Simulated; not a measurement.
# Ag(CO)(SH) (CHAgOS): one molecule under many settings

How do the results and run time of Ag(CO)(SH) (CHAgOS) respond when the settings are drawn wide?

The runs use an electronic-structure code, Gaussian basis; the settings change from run to run.

1 further run of the same task is left out (set aside as unsound or not needed).

## Step 1: The relaxed structure

The structure was relaxed beforehand with B3LYP-D4 in a triple-zeta def2 set. Ag takes a core potential in def2 sets; no spin-orbit term is included.

5 atoms, charge 0, spin multiplicity 1.

Atoms are counted from 1 here; the program's logs count them from 0.

Bond lengths: Ag1–C2 2.036 Å, Ag1–S4 2.316 Å, C2–O3 1.124 Å, S4–H5 1.345 Å. Angles: C2–Ag1–S4 178.5°, Ag1–C2–O3 179.2°, Ag1–S4–H5 94.8°.

Geometry (Å):

```xyz
5

Ag    0.2289    0.1016   -0.0693
C     0.1100    0.0845    1.9628
O     0.0306    0.0688    3.0842
S     0.4195    0.1461   -2.3767
H    -0.7890   -0.4009   -2.6011
```

## Step 2: rPW86-PBE/def2-SVPD

Options: a grid of angular degree 11, rVV10 dispersion.

Contents of in.yaml:

```yaml
crystal:
  periodic: [false, false, false]
  atoms:
    - {symbol: Ag, position_ang: [0.228896, 0.101618, -0.069261]}
    - {symbol: C, position_ang: [0.110032, 0.084465, 1.962800]}
    - {symbol: O, position_ang: [0.030579, 0.068750, 3.084231]}
    - {symbol: S, position_ang: [0.419484, 0.146075, -2.376707]}
    - {symbol: H, position_ang: [-0.788991, -0.400908, -2.601053]}
basis:
  gaussian: {orbitals: def2-SVPD, final_grid: {core_spheres: 5, valence_spheres: 4, degree: 11}}
hamiltonian: {xc: {name: rPW86-PBE}, dispersion: rvv10}
scf: {omitted_lower_state_checks: [starts]}
output: {forces: true}
```

Started as:

```console
dft run in.yaml --threads 4 --pin off --events-out ev --progress --plain --max-ram 3916MiB
```

The log of the run, cut to the lines that bear on the results:

```text
Functional definition: rPW86-PBE+rVV10
  name "rPW86-PBE+rVV10"
  cite "Murray, Lee & Langreth, J. Chem. Theory Comput. 5, 2754 (2009) doi:10.1021/ct900365q"
  cite "Perdew, Burke & Ernzerhof, Phys. Rev. Lett. 77, 3865 (1996) doi:10.1103/PhysRevLett.77.3865"
  cite "Vydrov & Van Voorhis, J. Chem. Phys. 133, 244103 (2010) doi:10.1063/1.3521275"
  cite "Sabatini, Gorni & de Gironcoli, Phys. Rev. B 87, 041108(R) (2013) doi:10.1103/PhysRevB.87.041108"
  parent "pbe"
[...]
968 factors; their error is unknown
[...]
mean field -17945.69569791 eV, -659.4921528687 hartree, gradient 5.3e-5 eV, S^2 0.000000; 0 other end points of the search recorded, 0 dependent functions left out
[...]
reference -17945.69582062 eV, -659.4921573782 hartree; 25, 25 occupied and 87, 87 virtual orbitals, 968 factors
Total energy: -17945.69582062 eV, -659.4921573782 hartree
Atom 0 at     0.228896     0.101618    -0.069261 Å, force    -0.087460    -0.033525     0.321884 eV/Å
Atom 1 at     0.110032     0.084465     1.962800 Å, force     0.218870     0.049578    -2.734298 eV/Å
Atom 2 at     0.030579     0.068750     3.084231 Å, force    -0.162047    -0.026746     2.584063 eV/Å
Atom 3 at     0.419484     0.146075    -2.376707 Å, force     0.468068     0.209913    -0.021579 eV/Å
Atom 4 at    -0.788991    -0.400908    -2.601053 Å, force    -0.437432    -0.199220    -0.150070 eV/Å
Dipole moment:    -0.164821    -0.058858     0.851627 e Å
Checks for a lower state left out: starts
```

It took 1.9 s on 4 threads of Arm Neoverse V2, shared host.

Largest force 2.743 eV/Å, dipole 4.18 D.

## Step 3: RPBE/def2-SVPD

Options: charge +1, multiplicity 2, D3(BJ) with three-body dispersion.

Edit in.yaml of step 2 so:

```diff
@@ -9,5 +9,6 @@
 basis:
-  gaussian: {orbitals: def2-SVPD, final_grid: {core_spheres: 5, valence_spheres: 4, degree: 11}}
-hamiltonian: {xc: {name: rPW86-PBE}, dispersion: rvv10}
+  gaussian: {orbitals: def2-SVPD}
+total_charge: 1
+magnetization: {spin_polarized: true, initial_magnetization: 1}
+hamiltonian: {xc: {name: RPBE}, dispersion: d3bjatm}
 scf: {omitted_lower_state_checks: [starts]}
-output: {forces: true}
```

The command is unchanged.

The log of the run:

```text
Functional definition: RPBE
  name "RPBE"
  cite "Hammer, Hansen & Nørskov, Phys. Rev. B 59, 7413 (1999) doi:10.1103/PhysRevB.59.7413"
  cite "Perdew, Burke & Ernzerhof, Phys. Rev. Lett. 77, 3865 (1996) doi:10.1103/PhysRevLett.77.3865"
  parameter kappa = 0.804
  parameter beta = 0.06672455060314922
  exchange = rpbe_x(kappa = kappa, mu = beta*pi^2/3)
  correlation = pbe_c(beta = beta)
these checks for a lower state are left out or cut short: starts
968 factors; their error is unknown
mean field evaluation 1: about -17913.8812 eV, gradient 4.6e1 eV
mean field evaluation 2: about -17848.0182 eV, gradient 1.4e2 eV
mean field evaluation 4: about -17921.5812 eV, gradient 1.6e1 eV
mean field evaluation 8: about -17922.5480 eV, gradient 5.0e-2 eV
mean field evaluation 16: about -17922.5160 eV, gradient 6.7e-5 eV
mean field -17922.51596011 eV, -658.6403132163 hartree, gradient 4.7e-5 eV, S^2 0.753603; 0 other end points of the search recorded, 0 dependent functions left out
reference -17922.51603234 eV, -658.6403158708 hartree; 25, 24 occupied and 87, 88 virtual orbitals, 968 factors
Total energy: -17923.42286557 eV, -658.6736413775 hartree
Checks for a lower state left out: starts
```

Run time: 1.4 s. Hardware: 4 threads of Arm Neoverse V2, shared host.

⟨S²⟩ 0.754.

## Step 4: r2SCANh/def2-mTZVP

Set apart from the defaults: atoms shaken by 0.08 Å, D3(BJ) with three-body dispersion, the search for lower states set to off.

Contents of in.yaml:

```yaml
crystal:
  periodic: [false, false, false]
  atoms:
    - {symbol: Ag, position_ang: [0.246106, 0.139889, -0.095116]}
    - {symbol: C, position_ang: [0.137631, 0.037925, 1.918034]}
    - {symbol: O, position_ang: [0.072922, -0.072754, 2.893308]}
    - {symbol: S, position_ang: [0.346065, 0.133302, -2.424865]}
    - {symbol: H, position_ang: [-0.823339, -0.441460, -2.564197]}
basis:
  gaussian: {orbitals: def2-mTZVP}
hamiltonian: {xc: {name: r2SCANh}, dispersion: d3bjatm}
scf: {lower_state_search: off}
```

Same command.

The log of the run, cut to the lines that bear on the results:

```text
Functional definition: r2SCANh
  name "r2SCANh"
  cite "Bursch, Neugebauer, Ehlert & Grimme, J. Chem. Phys. 156, 134105 (2022) doi:10.1063/5.0086040"
  cite "Furness, Kaplan, Ning, Perdew & Sun, J. Phys. Chem. Lett. 11, 8208 (2020) doi:10.1021/acs.jpclett.0c02405"
  cite "Furness, Kaplan, Ning, Perdew & Sun, J. Phys. Chem. Lett. 11, 9248 (2020) doi:10.1021/acs.jpclett.0c03077"
  parent r2scan
[...]
959 factors; their error is unknown
[...]
mean field -17933.92337764 eV, -659.0595280784 hartree, gradient 1.1e-6 eV, S^2 0.000000; 0 other end points of the search recorded, 0 dependent functions left out
reference -17933.92339064 eV, -659.0595285561 hartree; 25, 25 occupied and 76, 76 virtual orbitals, 959 factors
Total energy: -17933.95672157 eV, -659.0607534451 hartree
Checks for a lower state left out: stability, starts, cluster_reference, orbital_swaps, neighbouring_geometries, increment
```

It took 1.1 s on 4 threads of Arm Neoverse V2, shared host.

## Step 5: PBEsol/def2-mTZVPP

Options: coordinates scaled by 0.92, D3(BJ) with three-body dispersion, the search for lower states set to off.

Contents of in.yaml:

```yaml
crystal:
  periodic: [false, false, false]
  atoms:
    - {symbol: Ag, position_ang: [0.210584, 0.093489, -0.063720]}
    - {symbol: C, position_ang: [0.101230, 0.077707, 1.805776]}
    - {symbol: O, position_ang: [0.028133, 0.063250, 2.837492]}
    - {symbol: S, position_ang: [0.385925, 0.134389, -2.186570]}
    - {symbol: H, position_ang: [-0.725872, -0.368835, -2.392969]}
basis:
  gaussian: {orbitals: def2-mTZVPP}
hamiltonian: {xc: {name: PBEsol}, dispersion: d3bjatm}
scf: {lower_state_search: off}
output: {forces: true}
```

The command is unchanged.

The log of the run, cut to the lines that bear on the results:

```text
Functional definition: PBEsol
  name "PBEsol"
  cite "Perdew et al., Phys. Rev. Lett. 100, 136406 (2008) doi:10.1103/PhysRevLett.100.136406"
  cite "Perdew, Burke & Ernzerhof, Phys. Rev. Lett. 77, 3865 (1996) doi:10.1103/PhysRevLett.77.3865"
  parent pbesol
[...]
994 factors; their error is unknown
[...]
mean field -17895.42171990 eV, -657.6446182536 hartree, gradient 1.6e-6 eV, S^2 0.000000; 0 other end points of the search recorded, 0 dependent functions left out
[...]
reference -17895.42176324 eV, -657.6446198465 hartree; 25, 25 occupied and 83, 83 virtual orbitals, 994 factors
Total energy: -17895.47376145 eV, -657.6465307456 hartree
Atom 0 at     0.210584     0.093489    -0.063720 Å, force    -0.046286    -0.006884     0.777796 eV/Å
Atom 1 at     0.101230     0.077707     1.805776 Å, force     1.153787     0.234420   -15.935207 eV/Å
Atom 2 at     0.028133     0.063250     2.837492 Å, force    -1.275034    -0.252930    17.952360 eV/Å
Atom 3 at     0.385925     0.134389    -2.186570 Å, force     3.960345     1.744114    -1.978291 eV/Å
Atom 4 at    -0.725872    -0.368835    -2.392969 Å, force    -3.792812    -1.718720    -0.816659 eV/Å
Dipole moment:    -0.186694    -0.069923     0.782337 e Å
Checks for a lower state left out: stability, starts, cluster_reference, orbital_swaps, neighbouring_geometries, increment
```

Wall time 0.65 s (4 threads of Arm Neoverse V2, shared host).

Largest force 17.999 eV/Å, dipole 3.88 D.

## Step 6: The runs in one table

| level | charge | multiplicity | geometry | functions | energy (eV) | time |
| --- | --- | --- | --- | --- | --- | --- |
| rPW86-PBE/def2-SVPD | 0 | 1 | relaxed | 112 | -17945.696 | 1.9 s |
| RPBE/def2-SVPD | 1 | 2 | relaxed | 112 | -17923.423 | 1.4 s |
| r2SCANh/def2-mTZVP | 0 | 1 | shaken | 101 | -17933.957 | 1.1 s |
| PBEsol/def2-mTZVPP | 0 | 1 | scaled | 108 | -17895.474 | 0.65 s |

## Step 7: What came out

| quantity | value |
| --- | --- |
| runs | 4 |
| quickest | PBEsol/def2-mTZVPP, 0.65 s |
| slowest | rPW86-PBE/def2-SVPD, 1.9 s |

**Reading.** The runs differ in state or geometry as well as level, so their energies can't be set against each other. rPW86-PBE/def2-SVPD took 3 times as long as PBEsol/def2-mTZVPP. The jobs differ in tasks and options as well as level. At the B3LYP-D4/def2-TZVP geometry and in the same state, runs without warnings or point charges leave forces up to 2.74 eV/Å (rPW86-PBE/def2-SVPD), against 18.0 eV/Å where the atoms were moved.
